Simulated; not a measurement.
**Molecular dynamics of Be₈H₁₅O₁₆, charge -1**

Input file:

```yaml
crystal:
  lattice:
    - [-4.5259, -4.6314, 0.0]
    - [4.5259, -4.6314, 0.0]
    - [0.0, 0.0, 7.0193]
  atoms:
    - { symbol: Be, position: [0.1307, 0.1647, 0.6274] }
    - { symbol: Be, position: [0.1193, 0.5853, 0.1274] }
    - { symbol: Be, position: [0.8353, 0.3693, 0.3726] }
    - { symbol: Be, position: [0.9147, 0.8807, 0.8726] }
    - { symbol: H, position: [0.316, 0.59, 0.564] }
    - { symbol: H, position: [0.934, 0.16, 0.064] }
    - { symbol: H, position: [0.91, 0.684, 0.436] }
    - { symbol: H, position: [0.84, 0.566, 0.936] }
    - { symbol: H, position: [0.1105, 0.4625, 0.7786] }
    - { symbol: H, position: [0.0375, 0.8895, 0.2214] }
    - { symbol: H, position: [0.7125, 0.3605, 0.7214] }
    - { symbol: O, position: [0.35135, 0.54055, 0.045] }
    - { symbol: O, position: [0.89865, 0.20945, 0.545] }
    - { symbol: O, position: [0.95945, 0.64865, 0.955] }
    - { symbol: O, position: [0.79055, 0.60135, 0.455] }
    - { symbol: O, position: [0.21765, 0.37035, 0.7276] }
    - { symbol: O, position: [0.03235, 0.37965, 0.2276] }
    - { symbol: O, position: [0.12965, 0.78235, 0.2724] }
    - { symbol: O, position: [0.62035, 0.46765, 0.7724] }
    - { symbol: Be, position: [0.6307, 0.6647, 0.6274] }
    - { symbol: Be, position: [0.6193, 0.0853, 0.1274] }
    - { symbol: Be, position: [0.3353, 0.8693, 0.3726] }
    - { symbol: Be, position: [0.4147, 0.3807, 0.8726] }
    - { symbol: H, position: [0.816, 0.09, 0.564] }
    - { symbol: H, position: [0.434, 0.66, 0.064] }
    - { symbol: H, position: [0.41, 0.184, 0.436] }
    - { symbol: H, position: [0.34, 0.066, 0.936] }
    - { symbol: H, position: [0.6105, 0.9625, 0.7786] }
    - { symbol: H, position: [0.6395, 0.7875, 0.2786] }
    - { symbol: H, position: [0.5375, 0.3895, 0.2214] }
    - { symbol: H, position: [0.2125, 0.8605, 0.7214] }
    - { symbol: O, position: [0.85135, 0.04055, 0.045] }
    - { symbol: O, position: [0.39865, 0.70945, 0.545] }
    - { symbol: O, position: [0.45945, 0.14865, 0.955] }
    - { symbol: O, position: [0.29055, 0.10135, 0.455] }
    - { symbol: O, position: [0.71765, 0.87035, 0.7276] }
    - { symbol: O, position: [0.53235, 0.87965, 0.2276] }
    - { symbol: O, position: [0.62965, 0.28235, 0.2724] }
    - { symbol: O, position: [0.12035, 0.96765, 0.7724] }
total_charge: -1
basis:
  ecutwfc: 420.0
kpoints:
  mp_grid: { grid: [2, 2, 2] }
hamiltonian:
  xc: pbesol
scf:
  occupations: { method: fermi_dirac, width: 0.05 }
  lower_state_search: "off"
md:
  timestep: 0.5
  n_steps: 40
  ensemble: nve
  temperature: 2400.0
  initial_velocities: maxwell_boltzmann
  seed: 584110
```

Run as:

```bash
$ dft run input.yaml --threads 1 --pin off --max-ram 3072MiB --backend cpu --events-out ev --progress --plain --runs-dir out
```

It starts from an unrelaxed structure (largest force component 2.36 eV/Å).

Output, in part (step lines):

```
md step     0: t =     0.00 fs  T =  2400.0 K  F+E_penalty+E_count = -9954.56107752 eV  E_kin = 11.788512 eV  conserved = -9942.77256562 eV  (10 SCF iters)
md step     1: t =     0.50 fs  T =  2348.3 K  F+E_penalty+E_count = -9954.29807066 eV  E_kin = 11.534657 eV  conserved = -9942.76341393 eV  (8 SCF iters)
md step     2: t =     1.00 fs  T =  2218.1 K  F+E_penalty+E_count = -9953.63603502 eV  E_kin = 10.894876 eV  conserved = -9942.74115867 eV  (8 SCF iters)
md step     3: t =     1.50 fs  T =  2073.3 K  F+E_penalty+E_count = -9952.90419795 eV  E_kin = 10.183885 eV  conserved = -9942.72031343 eV  (8 SCF iters)
md step     4: t =     2.00 fs  T =  1972.9 K  F+E_penalty+E_count = -9952.40704297 eV  E_kin = 9.690706 eV  conserved = -9942.71633705 eV  (8 SCF iters)
md step     5: t =     2.50 fs  T =  1929.5 K  F+E_penalty+E_count = -9952.20571253 eV  E_kin = 9.477642 eV  conserved = -9942.72807051 eV  (6 SCF iters)
md step     6: t =     3.00 fs  T =  1911.6 K  F+E_penalty+E_count = -9952.13004438 eV  E_kin = 9.389549 eV  conserved = -9942.74049519 eV  (5 SCF iters)
md step     7: t =     3.50 fs  T =  1881.4 K  F+E_penalty+E_count = -9951.98534244 eV  E_kin = 9.241310 eV  conserved = -9942.74403280 eV  (5 SCF iters)
md step     8: t =     4.00 fs  T =  1823.9 K  F+E_penalty+E_count = -9951.69893813 eV  E_kin = 8.959014 eV  conserved = -9942.73992395 eV  (4 SCF iters)
md step     9: t =     4.50 fs  T =  1747.2 K  F+E_penalty+E_count = -9951.31520254 eV  E_kin = 8.581802 eV  conserved = -9942.73340090 eV  (4 SCF iters)
md step    10: t =     5.00 fs  T =  1668.3 K  F+E_penalty+E_count = -9950.92304895 eV  E_kin = 8.194584 eV  conserved = -9942.72846527 eV  (8 SCF iters)
md step    11: t =     5.50 fs  T =  1601.8 K  F+E_penalty+E_count = -9950.59473969 eV  E_kin = 7.867852 eV  conserved = -9942.72688810 eV  (5 SCF iters)
md step    12: t =     6.00 fs  T =  1553.0 K  F+E_penalty+E_count = -9950.35689373 eV  E_kin = 7.628083 eV  conserved = -9942.72881099 eV  (4 SCF iters)
md step    13: t =     6.50 fs  T =  1517.7 K  F+E_penalty+E_count = -9950.18772268 eV  E_kin = 7.454524 eV  conserved = -9942.73319875 eV  (4 SCF iters)
md step    14: t =     7.00 fs  T =  1485.4 K  F+E_penalty+E_count = -9950.03384860 eV  E_kin = 7.295953 eV  conserved = -9942.73789556 eV  (5 SCF iters)
md step    15: t =     7.50 fs  T =  1446.6 K  F+E_penalty+E_count = -9949.84493895 eV  E_kin = 7.105421 eV  conserved = -9942.73951791 eV  (5 SCF iters)
md step    16: t =     8.00 fs  T =  1403.0 K  F+E_penalty+E_count = -9949.62539228 eV  E_kin = 6.891122 eV  conserved = -9942.73426982 eV  (5 SCF iters)
md step    17: t =     8.50 fs  T =  1375.4 K  F+E_penalty+E_count = -9949.48062199 eV  E_kin = 6.755581 eV  conserved = -9942.72504114 eV  (5 SCF iters)
md step    18: t =     9.00 fs  T =  1389.1 K  F+E_penalty+E_count = -9949.55182928 eV  E_kin = 6.823254 eV  conserved = -9942.72857553 eV  (6 SCF iters)
md step    19: t =     9.50 fs  T =  1432.6 K  F+E_penalty+E_count = -9949.78604339 eV  E_kin = 7.036667 eV  conserved = -9942.74937591 eV  (6 SCF iters)
md step    20: t =    10.00 fs  T =  1451.3 K  F+E_penalty+E_count = -9949.89220788 eV  E_kin = 7.128566 eV  conserved = -9942.76364175 eV  (8 SCF iters)
md step    21: t =    10.50 fs  T =  1405.9 K  F+E_penalty+E_count = -9949.66192990 eV  E_kin = 6.905752 eV  conserved = -9942.75617824 eV  (6 SCF iters)
md step    22: t =    11.00 fs  T =  1315.0 K  F+E_penalty+E_count = -9949.19432700 eV  E_kin = 6.459083 eV  conserved = -9942.73524378 eV  (5 SCF iters)
md step    23: t =    11.50 fs  T =  1234.7 K  F+E_penalty+E_count = -9948.78507969 eV  E_kin = 6.064841 eV  conserved = -9942.72023881 eV  (5 SCF iters)
md step    24: t =    12.00 fs  T =  1205.6 K  F+E_penalty+E_count = -9948.64473065 eV  E_kin = 5.921689 eV  conserved = -9942.72304210 eV  (5 SCF iters)
md step    25: t =    12.50 fs  T =  1219.9 K  F+E_penalty+E_count = -9948.72784953 eV  E_kin = 5.991936 eV  conserved = -9942.73591362 eV  (5 SCF iters)
md step    26: t =    13.00 fs  T =  1239.8 K  F+E_penalty+E_count = -9948.83436390 eV  E_kin = 6.089633 eV  conserved = -9942.74473083 eV  (6 SCF iters)
md step    27: t =    13.50 fs  T =  1235.1 K  F+E_penalty+E_count = -9948.81145975 eV  E_kin = 6.066710 eV  conserved = -9942.74474954 eV  (5 SCF iters)
md step    28: t =    14.00 fs  T =  1200.4 K  F+E_penalty+E_count = -9948.63528268 eV  E_kin = 5.896026 eV  conserved = -9942.73925690 eV  (5 SCF iters)
md step    29: t =    14.50 fs  T =  1148.0 K  F+E_penalty+E_count = -9948.37190904 eV  E_kin = 5.639061 eV  conserved = -9942.73284762 eV  (4 SCF iters)
md step    30: t =    15.00 fs  T =  1095.7 K  F+E_penalty+E_count = -9948.11021354 eV  E_kin = 5.381985 eV  conserved = -9942.72822868 eV  (8 SCF iters)
md step    31: t =    15.50 fs  T =  1057.1 K  F+E_penalty+E_count = -9947.91859196 eV  E_kin = 5.192512 eV  conserved = -9942.72608039 eV  (5 SCF iters)
md step    32: t =    16.00 fs  T =  1039.5 K  F+E_penalty+E_count = -9947.83170188 eV  E_kin = 5.105772 eV  conserved = -9942.72592981 eV  (5 SCF iters)
md step    33: t =    16.50 fs  T =  1044.0 K  F+E_penalty+E_count = -9947.85541708 eV  E_kin = 5.128243 eV  conserved = -9942.72717451 eV  (4 SCF iters)
md step    34: t =    17.00 fs  T =  1067.7 K  F+E_penalty+E_count = -9947.97454955 eV  E_kin = 5.244607 eV  conserved = -9942.72994281 eV  (5 SCF iters)
md step    35: t =    17.50 fs  T =  1102.8 K  F+E_penalty+E_count = -9948.15157993 eV  E_kin = 5.416962 eV  conserved = -9942.73461842 eV  (4 SCF iters)
md step    36: t =    18.00 fs  T =  1137.1 K  F+E_penalty+E_count = -9948.32475417 eV  E_kin = 5.585392 eV  conserved = -9942.73936262 eV  (5 SCF iters)
md step    37: t =    18.50 fs  T =  1159.7 K  F+E_penalty+E_count = -9948.43664864 eV  E_kin = 5.696209 eV  conserved = -9942.74043959 eV  (5 SCF iters)
md step    38: t =    19.00 fs  T =  1168.7 K  F+E_penalty+E_count = -9948.48019007 eV  E_kin = 5.740486 eV  conserved = -9942.73970359 eV  (6 SCF iters)
md step    39: t =    19.50 fs  T =  1165.8 K  F+E_penalty+E_count = -9948.46968920 eV  E_kin = 5.726191 eV  conserved = -9942.74349804 eV  (5 SCF iters)
md step    40: t =    20.00 fs  T =  1144.0 K  F+E_penalty+E_count = -9948.36657067 eV  E_kin = 5.619394 eV  conserved = -9942.74717701 eV  (8 SCF iters)
```

All steps were run. The conserved energy stayed within 1.4 meV per atom of its start (net change 0.65 meV per atom), so there is no drift, though single steps change it by up to 22 meV in the whole system, a sign of fast motions only just resolved. A run of 0.02 ps of so small a system gives no equilibrium averages. Limits of this set-up: charged cell in a uniform background, uncorrected.

Mean squared displacements from the first frame to the last, about the centre of mass: Be 0.06 Å², H 0.14 Å², O 0.10 Å².

Last frame:

```xyz
39
Lattice="-4.5259 -4.6314 0.0000 4.5259 -4.6314 0.0000 0.0000 0.0000 7.0193" Properties=species:S:1:pos:R:3
Be 0.352 -1.580 4.362
Be 1.909 -3.200 0.850
Be -2.197 -5.727 2.348
Be 0.002 -8.254 6.069
H 1.032 -4.216 4.214
H -3.667 -5.140 1.150
H -1.058 -7.470 2.749
H -1.216 -6.476 6.506
H 1.902 -2.777 5.742
H 3.882 -4.535 1.390
H -1.315 -5.301 5.081
O 0.641 -4.229 0.410
O -3.163 -5.015 3.704
O -1.602 -7.326 6.294
O -0.846 -6.614 3.233
O 0.872 -2.833 5.366
O 1.498 -2.052 1.617
O 2.928 -4.342 1.536
O -0.597 -5.208 5.604
Be 0.235 -6.194 4.239
Be -2.553 -3.185 1.047
Be 2.467 -5.454 2.779
Be -0.269 -3.666 6.231
H -2.945 -4.190 4.099
H 0.956 -5.096 0.358
H -0.923 -2.608 2.910
H -1.258 -1.789 7.005
H 1.952 -7.113 5.713
H 0.781 -6.336 2.028
H -0.624 -4.232 1.603
H 3.402 -5.045 5.002
O -3.728 -4.210 0.671
O 1.129 -4.912 3.622
O -1.748 -2.497 6.697
O -0.666 -1.693 3.110
O 1.004 -7.324 5.165
O 1.667 -6.454 1.757
O -1.583 -4.180 1.811
O 4.128 -5.081 5.559
```

Run time: 5.5 min on 1 thread of Arm Neoverse V2, with other jobs on the host, peak memory 0.71 GiB.
